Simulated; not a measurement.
# Sc2Si3Os: one candidate of a structure search

Where does this trial cell of Sc2Si3Os go when cell and atoms are let free?

Method: DFT PBE, scalar-relativistic, plane waves, PAW.

**1. The structure to begin with**

It takes space group Pmm2 (No. 25, orthorhombic). The conventional cell has a = 4.407 Å, b = 4.407 Å, c = 20.000 Å, α = 90.00°, β = 90.00°, γ = 90.00°. Sc (site symmetry mm2) is surrounded by 6 Si at 3.11 to 3.33 Å and 4 Os at 3.44 Å. Sc (site symmetry mm2) has 10 Si at 3.11 to 3.33 Å as nearest neighbours. Around Si (site symmetry mm2) lie 2 Si at 2.42 Å and 1 Os at 2.63 Å and 6 Sc at 3.11 to 3.33 Å. Si (site symmetry mm2) has 3 Si at 2.23 to 2.42 Å and 2 Sc at 3.11 Å as nearest neighbours. Around Si (site symmetry mm2) lie 1 Si at 2.23 Å. Os (site symmetry mm2) is surrounded by 1 Si at 2.63 Å.

As a file:

```cif
data_structure
_symmetry_space_group_name_H-M 'Pmm2'
_symmetry_Int_Tables_number 25
_cell_length_a 4.4068
_cell_length_b 4.4068
_cell_length_c 20.0000
_cell_angle_alpha 90.000
_cell_angle_beta 90.000
_cell_angle_gamma 90.000
_cell_volume 388.41
loop_
_atom_site_label
_atom_site_type_symbol
_atom_site_symmetry_multiplicity
_atom_site_Wyckoff_symbol
_atom_site_fract_x
_atom_site_fract_y
_atom_site_fract_z
_atom_site_occupancy
Sc1 Sc 1 c 0.50000 0.00000 0.57435 1
Sc2 Sc 1 a 0.00000 0.00000 0.40585 1
Si1 Si 1 b 0.00000 0.50000 0.51540 1
Si2 Si 1 d 0.50000 0.50000 0.46480 1
Si3 Si 1 d 0.50000 0.50000 0.35334 1
Os1 Os 1 b 0.00000 0.50000 0.64666 1
```

The cell is invented: Janus sheet modelled on a layer of PrSi2, with Sc on the Pr sites. Its size is a rough estimate.

It is a sheet, periodic along a and b, with vacuum along c; volumes and pressures of the box carry no meaning, and space groups named for it are those of the box.

**2. A first look at the guess**

File input.yaml:

```yaml
crystal:
  lattice:
    - [4.40684275, 0.0, 0.0]
    - [0.0, 4.40684275, 0.0]
    - [0.0, 0.0, 20.0]
  atoms:
    - { symbol: Sc, position: [0.75, 0.0, 0.57434989] }
    - { symbol: Sc, position: [0.25, 0.0, 0.40585011] }
    - { symbol: Si, position: [0.25, 0.5, 0.5153975] }
    - { symbol: Si, position: [0.75, 0.5, 0.4648025] }
    - { symbol: Si, position: [0.75, 0.5, 0.3533356] }
    - { symbol: Os, position: [0.25, 0.5, 0.6466644] }
  periodic: [true, true, false]
basis:
  ecutwfc: 420
kpoints:
  mp_grid: { grid: [4, 4, 1] }
hamiltonian:
  xc: pbe
scf:
  occupations: { method: gaussian, width: 0.1 }
  lower_state_search: "off"
output:
  forces: true
  stress: true
  eigenvalues: true
```

On the command line:

```sh
> dft run input.yaml --threads 1 --pin off --max-ram 2560MiB --backend cpu --events-out ev --progress --plain --runs-dir out
```

Output, cut to the lines that bear on the results:

```text
[...]
SCF converged after 10 iterations
Free energy (F): -17557.703066 eV
[...]
E sigma→0 (E₀):  -17557.685329 eV
Entropy (-TS):   -0.035473 eV (-5.912 meV/atom)
Fermi energy:    -4.343550 eV
[...]
--- Forces (eV/Å), atoms counted from 1 ---
  atom   1  Sc     0.00000000     0.00000000     0.75812044
  atom   2  Sc     0.00000000     0.00000000     0.23378896
  atom   3  Si     0.00000000     0.00000000     3.05314317
  atom   4  Si     0.00000000     0.00000000     0.43846640
  atom   5  Si     0.00000000     0.00000000    -0.59966485
  atom   6  Os     0.00000000     0.00000000    -3.88389400
[...]
--- 2D stress c σ (N/m, compression-positive) ---
      -13.665118       0.000000       0.000000
        0.000000     -14.799648       0.000000
        0.000000       0.000000       0.000000
  P = ½ c Tr σ = -14.2324 N/m
--- Band table (eV; the first three rows and the last of 9) ---
[...]
```

Run time: 38 s. Hardware: 1 thread of Arm Neoverse N1, shared host; peak memory 0.66 GiB.

From the probe: largest force 3.88 eV/Å, gap on this mesh none (metal). A guess like this is first relaxed loosely on the coarse mesh.

**3. Coarse relaxation**

input.yaml: that of step 2 with these lines changed.

```diff
@@ -26 +26,6 @@
   eigenvalues: true
+relax:
+  adjacent_minimum: "off"
+  f_tol: 0.04
+  max_steps: 70
+  cell: { stress_2d_tol: 0.16 }
```

On the command line:

```sh
> dft run input.yaml --threads 1 --pin off --max-ram 2560MiB --backend cpu --events-out ev --progress --plain --runs-dir out
```

Output:

```text
Warning: crystal.periodic: the lattice vector that does not repeat stood 0.000° off the slab's normal, 20.000 Å along it as the deck builds it. The run solves the slab on a vector along the normal, 35.533 Å long, with every atom where it was (on the deck's vector they left 14.13 Å outside them, and the widest stretch free of ions among them is 1.45 Å). A fractional position that the run reports is one of the run's cell, which starts as this one, and not of the deck's: it goes into a deck with that cell's vectors. The slab on that cell runs as it stands in a deck that lists each atom with its symbol and moment, types crystal.periodic and leaves out crystal.checkpoint, crystal.saddle_side, crystal.structure_sha256, crystal.space_group, crystal.setting, crystal.reduce_to_primitive, crystal.supercell, crystal.defects and each atom's wyckoff. Where those keys changed the vectors of the plane, lay the indices of each lattice_plane and lattice_line anew on these rows. Along the normal they count this vector already. An outside_sphere can name other atoms there (type this run's as sites). In the order of the run's atom list the slab is: crystal.lattice: [[4.40684275, 0.0, 0.0], [0.0, 4.40684275, 0.0], [0.0, 0.0, 35.533152]]; position: [0.7500000000000001, 0.0, 0.3232755090232356]; position: [0.25, 0.0, 0.22843462353128707]; position: [0.25, 0.5, 0.2900938819049883]; position: [0.7500000000000001, 0.5, 0.2616162506495343]; position: [0.7500000000000001, 0.5, 0.1988765871375554]; position: [0.25, 0.5, 0.3639780675803824];
Warning: RAYON_NUM_THREADS=1 ignored (pool sized by the plan → 1); use --threads N
crystal.periodic: the lattice vector that does not repeat stood 0.000° off the slab's normal, 20.000 Å along it as the deck builds it. The run solves the slab on a vector along the normal, 35.533 Å long, with every atom where it was (on the deck's vector they left 14.13 Å outside them, and the widest stretch free of ions among them is 1.45 Å). A fractional position that the run reports is one of the run's cell, which starts as this one, and not of the deck's: it goes into a deck with that cell's vectors. The slab on that cell runs as it stands in a deck that lists each atom with its symbol and moment, types crystal.periodic and leaves out crystal.checkpoint, crystal.saddle_side, crystal.structure_sha256, crystal.space_group, crystal.setting, crystal.reduce_to_primitive, crystal.supercell, crystal.defects and each atom's wyckoff. Where those keys changed the vectors of the plane, lay the indices of each lattice_plane and lattice_line anew on these rows. Along the normal they count this vector already. An outside_sphere can name other atoms there (type this run's as sites). In the order of the run's atom list the slab is: crystal.lattice: [[4.40684275, 0.0, 0.0], [0.0, 4.40684275, 0.0], [0.0, 0.0, 35.533152]]; position: [0.7500000000000001, 0.0, 0.3232755090232356]; position: [0.25, 0.0, 0.22843462353128707]; position: [0.25, 0.5, 0.2900938819049883]; position: [0.7500000000000001, 0.5, 0.2616162506495343]; position: [0.7500000000000001, 0.5, 0.1988765871375554]; position: [0.25, 0.5, 0.3639780675803824];
Engine: dft, aarch64-unknown-linux-gnu
Pseudopotentials: kind: paw
Pseudopotential: Sc, paw, valence charge 11, recommended cutoff 420 eV (normal), Sc.paw
Pseudopotential: Si, paw, valence charge 4, recommended cutoff 420 eV (normal), Si.paw
Pseudopotential: Os, paw, valence charge 16, recommended cutoff 420 eV (normal), Os.paw
Functional definition: PBE
  parameter kappa = 0.804
  parameter beta = 0.06672455060314922
  exchange = pbe_x(kappa = kappa, mu = beta*pi^2/3)
  correlation = pbe_c(beta = beta)
Crystal: 6 atoms, lattice volume = 690.063 Å³
Basis set: ecut = 420 eV, 13615 PW (Γ), exchange–correlation on 60×60×480 points (8 copies of the dense FFT grid, shifted against one another)
Bands: 31, of which v1, the nominal top of the filled ones, is band 25 counted from 1 (24 counted from 0)
Symmetry: 4 space group operations
Space group: Pmm2 (ITA 25), of the structure as read, at distance tolerance 8.8e-5 Å
k-points: 9 of 16
Non-local potential: Sc, projectors of the file, l = 0: 3, l = 1: 2, l = 2: 3, l = 3: 1
Non-local potential: Si, projectors of the file, l = 0: 2, l = 1: 2, l = 2: 2
Non-local potential: Os, projectors of the file, l = 0: 3, l = 1: 2, l = 2: 2, l = 3: 1
PAW form: soft (Blöchl's): semilocal exchange-correlation on the pseudo side does not see the compensation charge
PAW one-centre angular grid: Sc, 590 points (default); XC on 64 Gauss nodes
PAW one-centre angular grid: Si, 110 points (default); XC on 64 Gauss nodes
PAW one-centre angular grid: Os, 590 points (default); XC on 64 Gauss nodes
Initial density: superposition of atomic densities (neutral atoms: chi_scale 0, normalization atom), corrected by the library's trained network
Initial wavefunctions: pseudopotential atomic-orbital guess
Functional: x = pbe(κ = 0.804, μ = 0.2195149727645171), c = pbe(β = 0.06672455060314922)
SCF iter   1: F=—  HF=-17557.761932 eV  |F-HF|=—  |Δ(HF+E_count)|=         —  Δρ=5.92e-3  dr2=1.36e0  ethr=1.77e-3  ⟨swp⟩=10.9  Hψ=1744  notcnv=0
preconditioner: auto → LDOS  [metal: Δε(μ)=0.085 eV  Ē_g=3.748 eV  σ=0.100 eV  W_gap=0.39  n_scr=62 (ndim 8)  ℏωp=7.2 eV  f_vac=0.723  D(μ)=5.10/eV (n_scr^D=12)  β→1.0]
SCF iter   2: F=—  HF=-17557.723882 eV  |F-HF|=—  |Δ(HF+E_count)|=   3.81e-2  Δρ=3.24e-3  dr2=4.31e-1  ethr=1.77e-3  ⟨swp⟩=2.9  Hψ=463  notcnv=0  defer=3
SCF iter   3: F=—  HF=-17557.702502 eV  |F-HF|=—  |Δ(HF+E_count)|=   2.14e-2  Δρ=8.68e-4  dr2=2.46e-2  ethr=8.62e-4  ⟨swp⟩=2.7  Hψ=362  notcnv=0  defer=5
SCF iter   4: F=—  HF=-17557.703278 eV  |F-HF|=—  |Δ(HF+E_count)|=   7.76e-4  Δρ=5.06e-4  dr2=3.06e-3  ethr=4.92e-5  ⟨swp⟩=2.2  Hψ=380  notcnv=0  defer=3
SCF iter   5: F=—  HF=-17557.703012 eV  |F-HF|=—  |Δ(HF+E_count)|=   2.66e-4  Δρ=1.68e-4  dr2=3.42e-4  ethr=6.13e-6  ⟨swp⟩=2.2  Hψ=375  notcnv=0  defer=3
SCF iter   6: F=—  HF=-17557.703020 eV  |F-HF|=—  |Δ(HF+E_count)|=   8.06e-6  Δρ=7.32e-5  dr2=3.60e-5  ethr=6.84e-7  ⟨swp⟩=2.7  Hψ=513  notcnv=0  defer=3
SCF iter   7: F=—  HF=-17557.703063 eV  |F-HF|=—  |Δ(HF+E_count)|=   4.37e-5  Δρ=2.38e-5  dr2=9.34e-6  ethr=7.20e-8  ⟨swp⟩=2.6  Hψ=471  notcnv=0  defer=2
SCF iter   8: F=—  HF=-17557.703065 eV  |F-HF|=—  |Δ(HF+E_count)|=   1.73e-6  Δρ=9.22e-6  dr2=7.73e-7  ethr=1.87e-8  ⟨swp⟩=2.4  Hψ=420  notcnv=0  defer=2
SCF iter   9: F=—  HF=-17557.703066 eV  |F-HF|=—  |Δ(HF+E_count)|=   4.08e-7  Δρ=6.05e-6  dr2=1.21e-6  ethr=2.00e-10  ⟨swp⟩=14.7  Hψ=1623  notcnv=0
SCF iter  10: F=-17557.703066 eV  HF=-17557.703066 eV  |F-HF|=4.73e-8  |Δ(HF+E_count)|=   7.94e-8  Δρ=1.32e-6  dr2=1.53e-8  ethr=2.00e-10  ⟨swp⟩=4.4  Hψ=1098  notcnv=0
SCF 1 converged in 10 iterations: F = -17557.703066 eV  dr2 = 1.53e-8
relax step   1: F+E_penalty+E_count = -17557.70306567 eV  Δ(F+E_penalty+E_count) = +0.000e0 eV  max|allowed force component| = 3.884e0 eV/Å  Δτ_max = 0.0000 Å  P = -14.232 N/m  Ω = 690.063 Å³  fix = [c, alpha, beta]  reactions: c +0.000 N/m  (10 SCF iters, dr2 threshold 1.00e-7 eV, accepted)
[... from here on, the SCF cycles and remarks between the steps are left out ...]
relax step   2: F+E_penalty+E_count = -17559.37660741 eV  Δ(F+E_penalty+E_count) = -1.674e0 eV  max|allowed force component| = 2.349e0 eV/Å  Δτ_max = 0.1931 Å  P = -13.944 N/m  Ω = 661.430 Å³  energy of the carried Pulay correction = +7.893e-4 eV  fix = [c, alpha, beta]  reactions: c +0.000 N/m  (9 SCF iters, dr2 threshold 6.00e-7 eV, accepted)
relax step   3: F+E_penalty+E_count = -17560.48354630 eV  Δ(F+E_penalty+E_count) = -1.107e0 eV  max|allowed force component| = 5.531e0 eV/Å  Δτ_max = 0.1792 Å  P = -11.923 N/m  Ω = 603.041 Å³  energy of the carried Pulay correction = +2.507e-3 eV  fix = [c, alpha, beta]  reactions: c +0.000 N/m  (9 SCF iters, dr2 threshold 6.00e-7 eV, accepted)
relax step   4: F+E_penalty+E_count = -17561.96662407 eV  Δ(F+E_penalty+E_count) = -1.483e0 eV  max|allowed force component| = 1.304e0 eV/Å  Δτ_max = 0.1852 Å  P = -9.991 N/m  Ω = 550.147 Å³  energy of the carried Pulay correction = +4.204e-3 eV  fix = [c, alpha, beta]  reactions: c +0.000 N/m  (9 SCF iters, dr2 threshold 6.00e-7 eV, accepted)
relax step   5: F+E_penalty+E_count = -17562.73672136 eV  Δ(F+E_penalty+E_count) = -7.701e-1 eV  max|allowed force component| = 2.090e-1 eV/Å  Δτ_max = 0.0793 Å  P = -5.247 N/m  Ω = 501.332 Å³  energy of the carried Pulay correction = +5.904e-3 eV  fix = [c, alpha, beta]  reactions: c +0.000 N/m  (8 SCF iters, dr2 threshold 6.00e-7 eV, accepted)
relax step   6: F+E_penalty+E_count = -17562.95617499 eV  Δ(F+E_penalty+E_count) = -2.195e-1 eV  max|allowed force component| = 6.197e-1 eV/Å  Δτ_max = 0.0884 Å  P = +0.240 N/m  Ω = 463.387 Å³  energy of the carried Pulay correction = +7.325e-3 eV  fix = [c, alpha, beta]  reactions: c +0.000 N/m  (8 SCF iters, dr2 threshold 6.00e-7 eV, accepted)
relax step   7: F+E_penalty+E_count = -17562.98350201 eV  Δ(F+E_penalty+E_count) = -2.733e-2 eV  max|allowed force component| = 4.027e-1 eV/Å  Δτ_max = 0.1315 Å  P = +0.965 N/m  Ω = 460.888 Å³  energy of the carried Pulay correction = +7.422e-3 eV  fix = [c, alpha, beta]  reactions: c +0.000 N/m  (8 SCF iters, dr2 threshold 6.00e-7 eV, accepted)
relax step   8: F+E_penalty+E_count = -17563.00469386 eV  Δ(F+E_penalty+E_count) = -2.119e-2 eV  max|allowed force component| = 8.646e-2 eV/Å  Δτ_max = 0.0333 Å  P = +0.020 N/m  Ω = 464.294 Å³  energy of the carried Pulay correction = +7.290e-3 eV  fix = [c, alpha, beta]  reactions: c +0.000 N/m  (7 SCF iters, dr2 threshold 6.00e-7 eV, accepted)
relax step   9: F+E_penalty+E_count = -17563.02497510 eV  Δ(F+E_penalty+E_count) = -2.028e-2 eV  max|allowed force component| = 3.117e-1 eV/Å  Δτ_max = 0.0236 Å  P = +0.003 N/m  Ω = 463.592 Å³  energy of the carried Pulay correction = +7.317e-3 eV  fix = [c, alpha, beta]  reactions: c +0.000 N/m  (8 SCF iters, dr2 threshold 4.67e-7 eV, accepted)
relax step  10: F+E_penalty+E_count = -17563.16133337 eV  Δ(F+E_penalty+E_count) = -1.364e-1 eV  max|allowed force component| = 5.199e-1 eV/Å  Δτ_max = 0.0281 Å  P = -0.823 N/m  Ω = 462.585 Å³  energy of the carried Pulay correction = +7.356e-3 eV  fix = [c, alpha, beta]  reactions: c +0.000 N/m  (9 SCF iters, dr2 threshold 6.00e-7 eV, accepted)
relax step  11: F+E_penalty+E_count = -17563.30871967 eV  Δ(F+E_penalty+E_count) = -1.474e-1 eV  max|allowed force component| = 3.979e-1 eV/Å  Δτ_max = 0.0481 Å  P = -0.524 N/m  Ω = 453.997 Å³  energy of the carried Pulay correction = +7.691e-3 eV  fix = [c, alpha, beta]  reactions: c +0.000 N/m  (8 SCF iters, dr2 threshold 6.00e-7 eV, accepted)
relax step  12: F+E_penalty+E_count = -17563.31798263 eV  Δ(F+E_penalty+E_count) = -9.263e-3 eV  max|allowed force component| = 1.534e-1 eV/Å  Δτ_max = 0.0251 Å  P = -0.040 N/m  Ω = 452.240 Å³  energy of the carried Pulay correction = +7.761e-3 eV  fix = [c, alpha, beta]  reactions: c +0.000 N/m  (7 SCF iters, dr2 threshold 6.00e-7 eV, accepted)
relax step  13: F+E_penalty+E_count = -17563.31922904 eV  Δ(F+E_penalty+E_count) = -1.246e-3 eV  max|allowed force component| = 6.205e-2 eV/Å  Δτ_max = 0.0160 Å  P = -0.000 N/m  Ω = 452.769 Å³  energy of the carried Pulay correction = +7.740e-3 eV  fix = [c, alpha, beta]  reactions: c +0.000 N/m  (6 SCF iters, dr2 threshold 6.00e-7 eV, accepted)
relax step  14: F+E_penalty+E_count = -17563.31963990 eV  Δ(F+E_penalty+E_count) = -4.109e-4 eV  max|allowed force component| = 3.289e-2 eV/Å  Δτ_max = 0.0076 Å  P = +0.046 N/m  Ω = 452.574 Å³  energy of the carried Pulay correction = +7.747e-3 eV  fix = [c, alpha, beta]  reactions: c +0.000 N/m  (5 SCF iters, dr2 threshold 2.41e-7 eV, accepted)
relax step  15: F+E_penalty+E_count = -17563.31625680 eV  Δ(F+E_penalty+E_count) = +3.383e-3 eV  max|allowed force component| = 3.285e-2 eV/Å  Δτ_max = 0.0000 Å  P = +0.031 N/m  Ω = 452.574 Å³  fix = [c, alpha, beta]  reactions: c +0.000 N/m  stress off target by 5.25e-2 N/m on what of the cell is left free  SCF on the basis re-selected at this cell (its energy is not comparable with the rows above)  (6 SCF iters)
basis re-selected at this cell: Δ(F+E_penalty+E_count) = +3.383e-3 eV, ΔP = -0.015 N/m vs the last step (what re-selecting the basis moved, of the pressure what is left beyond the Pulay correction that the steps carried, after the strain that the cell walked since its last selection, with what the two solves' SCF thresholds leave and, on support functions, any second-order correction that the steps lacked; it is no measure of the basis error at this ecutwfc). The dense FFT grid was sized anew with the basis: this SCF ran on 30×24×240 points, the steps before it on 30×30×240, so part of this shift can come from that change (see relax.cell in the input reference). This SCF's stress stands 5.25e-2 N/m from its target on what of the cell is left free (relax.cell.stress_2d_tol is 1.60e-1 N/m) and its largest allowed force component is 3.29e-2 eV/Å (relax.f_tol is 4.00e-2 eV/Å): within both
SCF converged after 6 iterations
Free energy (F): -17563.316257 eV
Harris-Foulkes:  -17563.316257 eV  (|F-HF|=2.98e-9)
Internal energy: -17563.305736 eV  (E = F + TS)
E sigma→0 (E₀):  -17563.310996 eV
Entropy (-TS):   -0.010521 eV (-1.754 meV/atom)
Fermi energy:    -4.370430 eV
--- Per-component energies (eV) ---
  E_band       = -1284.010530
  E_kinetic    = 1214.854064
  E_local      = -117071.455452  (includes V_loc(G=0)·N_el)
  E_nonlocal   = 241.336782
  E_hartree    = 57733.237516
  E_xc         = -643.465758
  E_vxc        = -685.749671  (∫ρ·V_xc dr)
  E_paw        = -12460.989737  (= ΣΔE_a)
  E_vpaw       = -449.469943  (= ΣTr[D̂ρ^β])
  E_aug_tail   = -0.000041  (compensation charges beyond the density's cutoff)
  E_ewald      = 53423.176891
  E_smearing   = -0.010521  (= −TS)
  E_closure    = -0.000000  (closes the sum)
  Σ components = -17563.316257   (vs F -17563.316257, Δ=0.00e0)
--- Forces (eV/Å), atoms counted from 1 ---
  atom   1  Sc    -0.00000000     0.00000000    -0.00082721
  atom   2  Sc    -0.00000000     0.00000000    -0.00433263
  atom   3  Si     0.00000000     0.00000000     0.02365872
  atom   4  Si    -0.00000000     0.00000000    -0.03285333
  atom   5  Si     0.00000000     0.00000000     0.00052313
  atom   6  Os     0.00000000     0.00000000     0.01382889
  max |Σ_I F_I| component: 2.43e-6 eV/Å
--- 2D stress c σ (N/m, compression-positive) ---
        0.009315       0.000000       0.000000
        0.000000       0.052548       0.000000
        0.000000       0.000000       0.000000
  P = ½ c Tr σ = 0.0309 N/m
--- Band table (eV; the first three rows and the last of 9) ---
  k-point 0: bands = ["-89.2974", "-53.7119", "-53.5681", "-49.0115", "-48.7025", "-48.6424", "-32.4171", "-32.4120", "-32.3264", "-32.1750", "-32.1543", "-32.0256", "-16.3101", "-13.7241", "-10.9091", "-8.8218", "-8.6561", "-7.6578", "-7.5346", "-6.2644", "-5.8719", "-5.1599", "-5.0092", "-4.7488", "-4.7246", "-4.2921", "-3.2500", "-3.1057", "-2.8963", "-2.4793", "-1.8530"]
[... 3 lines left out ...]
--- Relaxed structure (14 steps of the walk, 14 accepted, 1 SCFs on fresh bases) ---
  F+E_penalty+E_count = -17563.31625680 eV   max|allowed force component| = 3.285e-2 eV/Å   (the final SCF, on the basis selected at the relaxed cell)
  cell:  # Å, volume = 452.5736 Å³
    - [4.142080029323628, 0.0, 0.0]
    - [0.0, 3.074942470313675, 0.0]
    - [0.0, 0.0, 35.533152]
  atoms:
    - { symbol: Sc, position: [0.7500000000000002, 0.0, 0.33199932156223627] }
    - { symbol: Sc, position: [0.25, 0.0, 0.2268672368486546] }
    - { symbol: Si, position: [0.25, 0.5, 0.2953612433207895] }
    - { symbol: Si, position: [0.7500000000000002, 0.5, 0.25967425460406124] }
    - { symbol: Si, position: [0.7500000000000002, 0.5, 0.19335103027237008] }
    - { symbol: Os, position: [0.25, 0.5, 0.3590218332188717] }
```

Run time: 10 min. Hardware: 1 thread of Arm Neoverse N1, shared host; peak memory 0.83 GiB.

The steps of the relaxation:

```csv
step,energy from step 1 (eV/cell),largest force component (eV/Å),area (Å²)
1,0.0000,3.8839,19.420
2,-1.6735,2.3492,18.614
3,-2.7805,5.5313,16.971
4,-4.2636,1.3044,15.483
5,-5.0337,0.2090,14.109
6,-5.2531,0.6197,13.041
7,-5.2804,0.4027,12.971
8,-5.3016,0.0865,13.067
9,-5.3219,0.3117,13.047
10,-5.4583,0.5199,13.018
11,-5.6057,0.3979,12.777
12,-5.6149,0.1534,12.727
13,-5.6162,0.0621,12.742
14,-5.6166,0.0329,12.737
15,-5.6132,0.0329,12.737
```

Step 1 is the start. The plane-wave basis is chosen anew at step 15, where the geometry repeats and the energy can jump. The program itself set the box along c to 35.5 Å, to cut off the images.

```csv
,before,after
a (Å),4.407,4.142
b (Å),4.407,3.075
γ (°),90.0,90.0
area (Å²/atom),3.24,2.12
thickness between outermost nuclei (Å),5.87,5.89
shortest distance (Å),2.229,2.262
layer group,pmm2 (No. 23),pmm2 (No. 23)
```

[end of part 1 of 3]
